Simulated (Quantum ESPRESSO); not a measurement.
Runs of Quantum ESPRESSO 7.5 on IrRu. It takes space group P-6m2 (No. 187, hexagonal). The conventional cell has a = 2.725 Å, b = 2.725 Å, c = 4.331 Å, α = 90.00°, β = 90.00°, γ = 120.00°. Ir (site symmetry -6m2) has 6 Ru at 2.68 Å and 6 Ir at 2.72 Å as nearest neighbours. Ru (site symmetry -6m2) has 6 Ir at 2.68 Å and 6 Ru at 2.72 Å as nearest neighbours. The cell comes from a database or a generator and needn't be the stable form of this composition.

```tsv
task	level	potentials or basis	k mesh	cutoff (eV)	form of the LDA correlation	SCF threshold	symmetry	mesh quality	V0 of scaled cells (Å³/atom)	B0 (GPa)
equation of state	LDA	GBRV 1.5 LDA	11 × 11 × 6	612	PZ81	4e-10 Ry	-	not flagged	(c)	(b)
equation of state	PBEsol	GBRV 1.5 PBEsol	11 × 11 × 6	612	-	4e-10 Ry	-	not flagged	13.68	369
equation of state	PBE	SSSP 1.3 efficiency PBE	11 × 11 × 6	816	-	4e-10 Ry	-	not flagged	14.14	331
equation of state	r2SCAN	SG15 PBE 1.2	8 × 8 × 4	952	-	1e-08 Ry	off	coarse	(a)	366
```

Alike in all rows: no spin polarisation; cell as given; smearing fermi-dirac 0.05 eV.

Estimate the missing entries.

(a) 13.82; (b) 388; (c) 13.48.

Caveats: some runs use coarse meshes; the cell was scaled at fixed shape and fractional positions, which overstates the stiffness of a crystal with free parameters, most of all of layers and chains; the potentials were made for another functional, which shifts forces and pressure (some runs).

Wall times with 2 atoms in the input: PBEsol equation of state, 1.7 min; PBE equation of state, 1.8 min; LDA equation of state, 1.8 min; r2SCAN equation of state, 21 min. They ran on 2 MPI ranks of Intel Xeon Platinum 8488C (Sapphire Rapids). Launch command: `OMP_NUM_THREADS=1 mpirun -n 2 pw.x -nk 2 -in pw.in > pw.out`. This isn't a like-for-like benchmark. The hosts were shared with other jobs, which can slow a run.
